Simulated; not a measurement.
**TaRu: energy landscapes**

The task, for TaRu: compute the harmonic modes and freeze in mode 4 at growing amplitude.

Computed with an electronic-structure code (DFT PBEsol, scalar-relativistic, plane waves, PAW, unless a step's input says otherwise).

4 further runs of the same task are left out: 4 set aside as unsound or not needed. Runs told in other sessions of the task aren't counted.

## 1. The starting structure

Symmetry: Pm-3m, No. 221, cubic system. Conventional cell: a = 3.140 Å, b = 3.140 Å, c = 3.140 Å, α = 90.00°, β = 90.00°, γ = 90.00°. Around Ta (site symmetry m-3m) lie 8 Ru at 2.72 Å. Around Ru (site symmetry m-3m) lie 8 Ta at 2.72 Å.

Structure file:

```
Ta Ru
1.0
    -3.13981    0.00000   -3.13981
     0.00000   -3.13981   -3.13981
    -3.13981   -3.13981    0.00000
Ta Ru
2 2
Direct
  0.25000 0.25000 0.25000
  0.75000 0.75000 0.75000
  0.00000 0.00000 0.00000
  0.50000 0.50000 0.50000
```

It is built from the cell relaxed beforehand with the same method (15.48 Å³/atom).

## 2. The undisturbed cell

Input file input.yaml:

```yaml
crystal:
  lattice:
    - [-3.139806798, 0.0, -3.139806798]
    - [0.0, -3.139806798, -3.139806798]
    - [-3.139806798, -3.139806798, 0.0]
  atoms:
    - { symbol: Ta, position: [0.25, 0.25, 0.25] }
    - { symbol: Ta, position: [0.75, 0.75, 0.75] }
    - { symbol: Ru, position: [0.0, 0.0, 0.0] }
    - { symbol: Ru, position: [0.5, 0.5, 0.5] }
basis:
  ecutwfc: 420
kpoints:
  mp_grid: { grid: [16, 16, 16] }
hamiltonian:
  xc: pbesol
scf:
  occupations: { method: gaussian, width: 0.15 }
output:
  forces: true
  stress: true
  eigenvalues: true
```

Launch:

```bash
$ dft run input.yaml --threads 2 --pin off --max-ram 5120MiB --backend cpu --events-out ev --progress --plain --runs-dir out
```

The program printed, cut to the lines that bear on the results:

```text
Warning: RAYON_NUM_THREADS=2 ignored (pool sized by the plan → 2); use --threads N
[...]
Pseudopotentials: kind: paw
Pseudopotential: Ta, paw, valence charge 13, recommended cutoff 420 eV (normal), Ta.paw
Pseudopotential: Ru, paw, valence charge 16, recommended cutoff 420 eV (normal), Ru.paw
Functional definition: PBEsol
[...]
Crystal: 4 atoms, lattice volume = 61.907 Å³
Basis set: ecut = 420 eV, 1243 PW (Γ), exchange–correlation on 60×60×60 points (8 copies of the dense FFT grid, shifted against one another)
Bands: 35, of which v1, the nominal top of the filled ones, is band 29 counted from 1 (28 counted from 0)
Symmetry: 96 space group operations
Space group: Pm-3m (ITA 221), of the structure as read, at distance tolerance 4.0e-5 Å
[...]
SCF converged after 7 iterations
Free energy (F): -31247.068156 eV
[...]
E sigma→0 (E₀):  -31247.033132 eV
Entropy (-TS):   -0.070048 eV (-17.512 meV/atom)
Fermi energy:    22.064906 eV
[...]
--- Forces (eV/Å), atoms counted from 1 ---
  atom   1  Ta     0.00000000     0.00000000     0.00000000
  atom   2  Ta     0.00000000     0.00000000     0.00000000
  atom   3  Ru    -0.00000000     0.00000000     0.00000000
  atom   4  Ru    -0.00000000     0.00000000     0.00000000
[...]
--- Stress (GPa, compression-positive) ---
        0.042608      -0.000000       0.000000
       -0.000000       0.042608      -0.000000
       -0.000000       0.000000       0.042608
  P = ⅓ Tr σ = 0.0426 GPa (0.426 kbar)
--- Band table (eV; the first three rows and the last of 145) ---
[...]
```

Run time: 5.1 s. Hardware: 2 threads of AMD EPYC 7R43 (Zen 3), shared host; peak memory 0.56 GiB.

The cell is repeated 2 times, 4 atoms in all. The reference gives a free energy of -31247.0682 eV, pressure 0.04 GPa, largest force 0.000 eV/Å and gap on the mesh none (metal).

## 3. Harmonic modes of this cell

input.yaml: that of step 2 with these lines changed.

```diff
@@ -19,4 +19,8 @@
 output:
-  forces: true
-  stress: true
   eigenvalues: true
+phonons:
+  method: fd
+  supercell: [1, 1, 1]
+  amplitude: 0.02
+  eigenvectors: true
+  dielectric: false
```

Launch:

```bash
$ dft run input.yaml --threads 2 --pin off --max-ram 5120MiB --backend cpu --events-out ev --progress --plain --runs-dir out
```

The program printed, cut to the lines that bear on the results:

```text
Warning: RAYON_NUM_THREADS=2 ignored (pool sized by the plan → 2); use --threads N
[...]
[... 4 set-up lines as earlier in the session ...]
[...]
Crystal: 4 atoms, lattice volume = 61.907 Å³
[...]
  ASR residual: 1.484e-2 → 0.000e0 eV/Å²; symmetrization residual: 7.291e-3 eV/Å²
  largest component of a force at the reference: 2.7e-28 eV/Å
  ASR residual per site (eV/Å²): 1.48e-2 1.48e-2 1.47e-2 1.47e-2
  Γ frequencies (cm⁻¹): 0.00 0.00 0.00 84.78 84.78 84.78 124.16 124.16 124.16 143.23 143.23 143.23
  density of states and harmonic sums: on the 17×17×17 q-mesh, interpolated from the force constants of a 1×1×1 supercell (no non-analytic term)
  largest difference from the sums on the solved wave vectors: F 6.14e-1 eV, S 8.73e-4 and C_V 2.58e-4 eV/K
[...]
```

It took 56 s on 2 threads of AMD EPYC 7R43 (Zen 3), shared host; peak memory 0.93 GiB.

The modes, lowest first (cm⁻¹, without the LO–TO term): 1: 0, 2: 0, 3: 0, 4: 85, 5: 85, 6: 85, 7: 124, 8: 124, 9: 124, 10: 143, 11: 143, 12: 143. The cell doubles the primitive one, so its zone centre also holds the primitive cell's point q = (1/2, 1/2, 1/2). Three modes near zero are the rigid translations.

## 4. Setting up a frozen normal mode

Mode 4 of the phonon run on this cell, counted from the lowest, is frozen in: each atom moves by x times its row below, so x is the largest displacement.

```
atom      ux      uy      uz
 Ta1   0.000   0.000   0.000
 Ta2   0.000   0.000   0.000
 Ru3   0.577   0.577   0.577
 Ru4  -0.577  -0.577  -0.577
```

## 5. At x = -0.120 Å

Input file input.yaml:

```yaml
crystal:
  lattice:
    - [-3.139806798, 0.0, -3.139806798]
    - [0.0, -3.139806798, -3.139806798]
    - [-3.139806798, -3.139806798, 0.0]
  atoms:
    - { symbol: Ta, position: [0.25, 0.25, 0.25] }
    - { symbol: Ta, position: [0.75, 0.75, 0.75] }
    - { symbol: Ru, position: [0.0110328496, 0.0110328496, 0.0110328496] }
    - { symbol: Ru, position: [0.4889671504, 0.4889671504, 0.4889671504] }
basis:
  ecutwfc: 420
kpoints:
  mp_grid: { grid: [16, 16, 16] }
hamiltonian:
  xc: pbesol
scf:
  occupations: { method: gaussian, width: 0.15 }
output:
  forces: true
  stress: true
  eigenvalues: true
  write_density: true
  write_potential: true
  elf: true
  volumetric_format: npy
```

Launch:

```bash
$ dft run input.yaml --threads 2 --pin off --max-ram 5120MiB --backend cpu --events-out ev --progress --plain --runs-dir out
```

The program printed:

```text
Warning: RAYON_NUM_THREADS=2 ignored (pool sized by the plan → 2); use --threads N
Engine: dft, x86_64-unknown-linux-gnu
[... 4 set-up lines as earlier in the session ...]
  exchange = pbesol_x
  correlation = pbesol_c
Crystal: 4 atoms, lattice volume = 61.907 Å³
Basis set: ecut = 420 eV, 1243 PW (Γ), exchange–correlation on 60×60×60 points (8 copies of the dense FFT grid, shifted against one another)
Bands: 35, of which v1, the nominal top of the filled ones, is band 29 counted from 1 (28 counted from 0)
Symmetry: 12 space group operations
Space group: R-3m (ITA 166), of the structure as read, at distance tolerance 4.0e-5 Å
k-points: 417 of 4096
Non-local potential: Ta, projectors of the file, l = 0: 3, l = 1: 2, l = 2: 2, l = 3: 1
Non-local potential: Ru, projectors of the file, l = 0: 3, l = 1: 2, l = 2: 2, l = 3: 1
PAW form: soft (Blöchl's): semilocal exchange-correlation on the pseudo side does not see the compensation charge
PAW frozen core: Ta, regenerated for the run's functional, and the local potential with it (the file was generated under x = pbe(κ = 0.804, μ = 0.2195149727645171), c = pbe(β = 0.06672455060314922))
PAW frozen core: Ru, regenerated for the run's functional, and the local potential with it (the file was generated under x = pbe(κ = 0.804, μ = 0.2195149727645171), c = pbe(β = 0.06672455060314922))
PAW one-centre angular grid: Ta, 590 points (default); XC on 64 Gauss nodes
PAW one-centre angular grid: Ru, 590 points (default); XC on 64 Gauss nodes
Initial density: superposition of atomic densities (neutral atoms: chi_scale 0, normalization atom), corrected by the library's trained network
Initial wavefunctions: pseudopotential atomic-orbital guess
Functional: x = pbesol(κ = 0.804, μ = 0.12345679012345678), c = pbesol(β = 0.046)
SCF iter   1: F=—  HF=-31247.008493 eV  |F-HF|=—  |Δ(HF+E_count)|=         —  Δρ=1.25e-2  dr2=1.41e-1  ethr=1.77e-3  ⟨swp⟩=5.0  Hψ=51077  notcnv=0
preconditioner: auto → Kerker (q_TF=auto, 2.699 Å⁻¹)  [metal: Δε(μ)=0.000 eV  Ē_g=4.765 eV  σ=0.150 eV  W_gap=0.00  n_scr=14 (ndim 8)  ℏωp=24.1 eV  f_vac=0.000  D(μ)=4.80/eV (n_scr^D=58)]
SCF iter   2: F=—  HF=-31246.994902 eV  |F-HF|=—  |Δ(HF+E_count)|=   1.36e-2  Δρ=4.91e-3  dr2=2.28e-2  ethr=2.44e-4  ⟨swp⟩=1.0  Hψ=17931  notcnv=0
SCF iter   3: F=—  HF=-31246.992361 eV  |F-HF|=—  |Δ(HF+E_count)|=   2.54e-3  Δρ=7.97e-4  dr2=2.20e-4  ethr=3.92e-5  ⟨swp⟩=2.0  Hψ=17712  notcnv=0
SCF iter   4: F=—  HF=-31246.992355 eV  |F-HF|=—  |Δ(HF+E_count)|=   6.52e-6  Δρ=1.01e-4  dr2=3.05e-6  ethr=3.78e-7  ⟨swp⟩=2.1  Hψ=26005  notcnv=0
SCF iter   5: F=—  HF=-31246.992361 eV  |F-HF|=—  |Δ(HF+E_count)|=   6.32e-6  Δρ=4.70e-5  dr2=2.02e-6  ethr=5.27e-9  ⟨swp⟩=2.0  Hψ=26719  notcnv=0
SCF iter   6: F=-31246.992361 eV  HF=-31246.992361 eV  |F-HF|=3.17e-8  |Δ(HF+E_count)|=   1.95e-7  Δρ=6.97e-6  dr2=4.69e-8  ethr=1.72e-10  ⟨swp⟩=7.7  Hψ=98437  notcnv=0
SCF 1 converged in 6 iterations: F = -31246.992361 eV  dr2 = 4.69e-8
SCF converged after 6 iterations
Free energy (F): -31246.992361 eV
Harris-Foulkes:  -31246.992361 eV  (|F-HF|=3.17e-8)
Internal energy: -31246.938915 eV  (E = F + TS)
E sigma→0 (E₀):  -31246.965638 eV
Entropy (-TS):   -0.053446 eV (-13.361 meV/atom)
Fermi energy:    21.978782 eV
--- Per-component energies (eV) ---
  E_band       = -322.188674
  E_kinetic    = 1764.891451
  E_local      = -3813.869901  (includes V_loc(G=0)·N_el)
  E_nonlocal   = 725.019212
  E_hartree    = 1282.626769
  E_xc         = -814.607879
  E_vxc        = -887.172045  (∫ρ·V_xc dr)
  E_paw        = -23344.690404  (= ΣΔE_a)
  E_vpaw       = -676.316880  (= ΣTr[D̂ρ^β])
  E_aug_tail   = -0.000155  (compensation charges beyond the density's cutoff)
  E_ewald      = -7047.241893
  E_core_change = 0.933885  (= ΣΔE_core)
  E_smearing   = -0.053446  (= −TS)
  E_closure    = -0.000000  (closes the sum)
  Σ components = -31246.992361   (vs F -31246.992361, Δ=0.00e0)
--- Forces (eV/Å), atoms counted from 1 ---
  atom   1  Ta    -0.00000000     0.00000000    -0.00000000
  atom   2  Ta    -0.00000000     0.00000000    -0.00000000
  atom   3  Ru     0.50477553     0.50477553     0.50477553
  atom   4  Ru    -0.50477553    -0.50477553    -0.50477553
  max |Σ_I F_I| component: 1.11e-16 eV/Å
--- Stress (GPa, compression-positive) ---
        1.735484       0.553497       0.553497
        0.553497       1.735484       0.553497
        0.553497       0.553497       1.735484
  P = ⅓ Tr σ = 1.7355 GPa (17.355 kbar)
--- Band table (eV; the first three rows and the last of 417) ---
  k-point 0: bands = ["-51.0972", "-51.0650", "-46.4598", "-46.4175", "-21.2016", "-21.2016", "-21.1941", "-21.1143", "-21.0990", "-21.0990", "-13.1294", "-13.1294", "-13.1265", "-12.8191", "-12.8191", "-12.8152", "13.0124", "15.8612", "15.8612", "18.1519", "18.1519", "18.2528", "18.9138", "18.9522", "18.9522", "19.5408", "19.6506", "19.6506", "21.7112", "21.7112", "23.0587", "23.0587", "26.2255", "26.2255", "26.3315"]
  k-point 1: bands = ["-51.0969", "-51.0653", "-46.4595", "-46.4179", "-21.2019", "-21.2013", "-21.1938", "-21.1146", "-21.0995", "-21.0987", "-13.1262", "-13.1248", "-13.1230", "-12.8245", "-12.8219", "-12.8183", "13.0807", "15.9029", "15.9040", "18.0082", "18.1287", "18.2152", "18.9352", "18.9617", "19.0122", "19.5283", "19.6275", "19.7012", "21.7328", "21.7431", "23.0388", "23.0396", "25.8766", "26.1454", "26.2308"]
  k-point 2: bands = ["-51.0958", "-51.0661", "-46.4586", "-46.4192", "-21.2027", "-21.2006", "-21.1928", "-21.1155", "-21.1009", "-21.0982", "-13.1167", "-13.1146", "-13.1101", "-12.8402", "-12.8303", "-12.8269", "13.2815", "16.0249", "16.0305", "17.7209", "18.0748", "18.1406", "18.9585", "18.9731", "19.0564", "19.4819", "19.5575", "19.8536", "21.7950", "21.8358", "22.9889", "22.9944", "25.0457", "25.9257", "25.9813"]
  k-point 416: bands = ["-51.0883", "-51.0717", "-46.4467", "-46.4347", "-21.1817", "-21.1817", "-21.1665", "-21.1361", "-21.1261", "-21.1261", "-12.9953", "-12.9707", "-12.9707", "-12.9682", "-12.9682", "-12.9643", "16.1364", "16.4984", "17.7562", "17.7562", "17.7569", "17.9145", "17.9145", "18.2448", "18.2448", "18.8169", "18.8169", "18.8698", "22.8239", "22.8239", "23.2017", "23.2017", "23.7235", "23.7235", "24.2270"]
```

Wall time 21 s (2 threads of AMD EPYC 7R43 (Zen 3), shared host); peak memory 0.87 GiB.

Axes a, b and c in the maps are those of this run's conventional cell (a, b, c = 4.440, 4.440, 10.877 Å).

Density in a lattice plane of the grid's cell (edges 4.44 and 10.88 Å, at 0.000 of the third edge), which holds Ta and Ru.

Ten even steps from ' ' (0.23 e/Å³) to '@' (10.06 e/Å³):
```
##==              ==
                    
                    
--::              ::
::==              ==
--::              ::
                    
                    
##==              ==
@@**..          ..**
--..              ..
                    
                    
--::              ::
::==              ==
--::              ::
                    
                    
--..              ..
@@**..          ..**
```
Columns run along the first of these edges and rows up along the second, over one cell in 10 and 20 even steps from the bottom left corner. Atoms in the plane (fractional): Ta at (1.00, 0.75), Ta at (1.00, 0.25), Ru at (1.00, 0.99), Ru at (1.00, 0.51).

ELF in the same plane.

Ten even steps from ' ' (0.03) to '@' (0.70):
```
@@%%--====--====--%%
++====++==--==++====
----==++======++==--
@@@@::==++==++==::@@
  %%++--++==++--++%%
@@@@::==++==++==::@@
----==++======++==--
++====++==--==++====
%%%%--====--====--%%
--@@++==++==++==++@@
@@**--====--====--**
==--++++------++++--
::::==++======++==::
@@@@::====--====::@@
  %%++--++==++--++%%
@@@@::====--====::@@
::::==++======++==::
----++++------++++--
@@**--====--====--**
--@@++==++==++==++@@
```
Columns run along the first of these edges and rows up along the second, over one cell in 10 and 20 even steps from the bottom left corner. Atoms in the plane (fractional): Ta at (1.00, 0.75), Ta at (1.00, 0.25), Ru at (1.00, 0.99), Ru at (1.00, 0.51).

Both are smooth fields of the valence electrons: close to the nuclei they are not physical.

(Part 1 of 3 ends here.)
